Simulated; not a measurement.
Molecular dynamics of Mg4Te4HC

Input file:

```yaml
crystal:
  lattice:
    - [9.180405, 0.0, 0.0]
    - [-4.590203, 7.950464, 0.0]
    - [0.0, 0.0, 16.626184]
  atoms:
    - { symbol: Mg, position: [0.16613361, 0.33325584, 0.23429322] }
    - { symbol: Mg, position: [0.33370627, 0.16707961, 0.11119385] }
    - { symbol: Te, position: [0.1666667, 0.3333333, 0.0601461] }
    - { symbol: Te, position: [0.33328164, 0.16647691, 0.28496512] }
    - { symbol: Mg, position: [0.16654802, 0.83341235, 0.23327509] }
    - { symbol: Mg, position: [0.33333927, 0.66655729, 0.11113761] }
    - { symbol: Te, position: [0.1666667, 0.8333333, 0.0601461] }
    - { symbol: Te, position: [0.33296984, 0.66694085, 0.28481232] }
    - { symbol: Mg, position: [0.66749641, 0.33340702, 0.23452544] }
    - { symbol: Mg, position: [0.83311299, 0.16650726, 0.11118531] }
    - { symbol: Te, position: [0.6666667, 0.3333333, 0.0601461] }
    - { symbol: Te, position: [0.83278786, 0.1651154, 0.28436137] }
    - { symbol: Mg, position: [0.66615492, 0.83271038, 0.23316425] }
    - { symbol: Mg, position: [0.83308218, 0.66640251, 0.11110351] }
    - { symbol: Te, position: [0.6666667, 0.8333333, 0.0601461] }
    - { symbol: Te, position: [0.83367096, 0.66727638, 0.28475541] }
    - { symbol: C, position: [0.00078095, 0.52835329, 0.47482604] }
    - { symbol: C, position: [-0.07578806, 0.37855906, 0.48670282] }
    - { symbol: H, position: [0.06856117, 0.66084729, 0.46344992] }
    - { symbol: H, position: [-0.14413724, 0.24568527, 0.49726009] }
basis:
  ecutwfc: 420.0
kpoints:
  mp_grid: { grid: [2, 2, 1] }
hamiltonian:
  xc: pbe
  dispersion: d3bj
scf:
  occupations: { method: fermi_dirac, width: 0.05 }
  lower_state_search: "off"
md:
  timestep: 0.5
  n_steps: 210
  ensemble: nve
  temperature: 1000.0
  initial_velocities: maxwell_boltzmann
  seed: 109911
  constraints: [{ sites: [2, 6, 10, 14] }]
```

Command:

```bash
$ dft run input.yaml --threads 4 --pin off --max-ram 10240MiB --backend cpu --events-out ev --progress --plain --runs-dir out
```

It starts from a relaxed structure.

Output, in part (step lines):

```
md step     0: t =     0.00 fs  T =  1000.0 K  F+E_penalty+E_count = -71778.27758923 eV  E_kin = 2.068160 eV  conserved = -71776.20942925 eV  (9 SCF iters)
md step     1: t =     0.50 fs  T =   996.0 K  F+E_penalty+E_count = -71778.26922565 eV  E_kin = 2.059964 eV  conserved = -71776.20926210 eV  (7 SCF iters)
md step     2: t =     1.00 fs  T =   985.7 K  F+E_penalty+E_count = -71778.24738615 eV  E_kin = 2.038605 eV  conserved = -71776.20878143 eV  (7 SCF iters)
md step     3: t =     1.50 fs  T =   972.6 K  F+E_penalty+E_count = -71778.21963831 eV  E_kin = 2.011464 eV  conserved = -71776.20817475 eV  (7 SCF iters)
md step     4: t =     2.00 fs  T =   961.1 K  F+E_penalty+E_count = -71778.19543425 eV  E_kin = 1.987730 eV  conserved = -71776.20770416 eV  (7 SCF iters)
md step     5: t =     2.50 fs  T =   954.7 K  F+E_penalty+E_count = -71778.18209077 eV  E_kin = 1.974514 eV  conserved = -71776.20757668 eV  (3 SCF iters)
md step     6: t =     3.00 fs  T =   954.4 K  F+E_penalty+E_count = -71778.18164059 eV  E_kin = 1.973815 eV  conserved = -71776.20782580 eV  (3 SCF iters)
md step     7: t =     3.50 fs  T =   958.3 K  F+E_penalty+E_count = -71778.19029469 eV  E_kin = 1.981990 eV  conserved = -71776.20830449 eV  (3 SCF iters)
[... lines left out ...]
```

The steps, from the saved trajectory:

| time (fs) | T (K) | potential energy less start (eV) | conserved less start (meV/atom) |
| --- | --- | --- | --- |
| 0 | 1000 | 0.000 | 0.00 |
| 3.5 | 958 | 0.087 | 0.06 |
| 7 | 902 | 0.205 | 0.08 |
| 10.5 | 858 | 0.295 | 0.01 |
| 14 | 768 | 0.480 | 0.04 |
| 17.5 | 665 | 0.694 | 0.10 |
| 21 | 612 | 0.803 | 0.04 |
| 24.5 | 548 | 0.936 | 0.02 |
| 28 | 456 | 1.127 | 0.09 |
| 31.5 | 411 | 1.221 | 0.07 |
| 35 | 394 | 1.254 | 0.02 |
| 38.5 | 356 | 1.334 | 0.07 |
| 42 | 353 | 1.341 | 0.09 |
| 45.5 | 407 | 1.228 | 0.02 |
| 49 | 434 | 1.171 | 0.04 |
| 52.5 | 443 | 1.154 | 0.09 |
| 56 | 492 | 1.052 | 0.03 |
| 59.5 | 512 | 1.011 | 0.01 |
| 63 | 485 | 1.068 | 0.09 |
| 66.5 | 488 | 1.060 | 0.06 |
| 70 | 499 | 1.036 | 0.01 |
| 73.5 | 463 | 1.112 | 0.07 |
| 77 | 446 | 1.148 | 0.08 |
| 80.5 | 457 | 1.123 | 0.01 |
| 84 | 422 | 1.197 | 0.04 |
| 87.5 | 370 | 1.304 | 0.10 |
| 91 | 359 | 1.326 | 0.04 |
| 94.5 | 332 | 1.383 | 0.02 |
| 98 | 282 | 1.486 | 0.09 |
| 101.5 | 286 | 1.477 | 0.06 |
| 105 | 318 | 1.411 | 0.01 |

The run went to its last step. The conserved energy stayed within 0.11 meV per atom of its start (net change 0.009 meV per atom), so the integration is sound. A run of 0.1 ps of so small a system gives no equilibrium averages. Limits of this set-up: thin slab, slab without dipole correction, a typed lattice constant that wasn't relaxed here.

Mean squared displacements from the first frame to the last: Mg 0.10 Å², Te 0.04 Å², C 0.70 Å², H 3.68 Å².

Last frame:

```xyz
20
Lattice="9.1804 0.0000 0.0000 -4.5902 7.9505 0.0000 0.0000 0.0000 16.6262" Properties=species:S:1:pos:R:3
Mg -0.087 2.787 3.876
Mg 2.331 1.395 1.802
Te 0.000 2.650 1.000
Te 2.415 1.485 4.976
Mg -2.384 6.785 3.724
Mg -0.073 5.345 1.290
Te -2.295 6.625 1.000
Te -0.110 5.393 4.540
Mg 4.584 2.498 3.840
Mg 7.083 1.368 1.684
Te 4.590 2.650 1.000
Te 6.963 1.153 4.581
Mg 2.355 6.453 3.772
Mg 4.451 5.117 1.438
Te 2.295 6.625 1.000
Te 4.740 5.262 4.415
C -2.237 3.773 7.269
C -1.824 3.593 8.394
H -2.507 4.118 6.295
H -1.597 3.368 9.423
```

Run time: 19 min on 4 threads of Intel(R) Xeon(R) Platinum 8488C (Sapphire Rapids), on a shared host, peak memory 3.2 GiB.
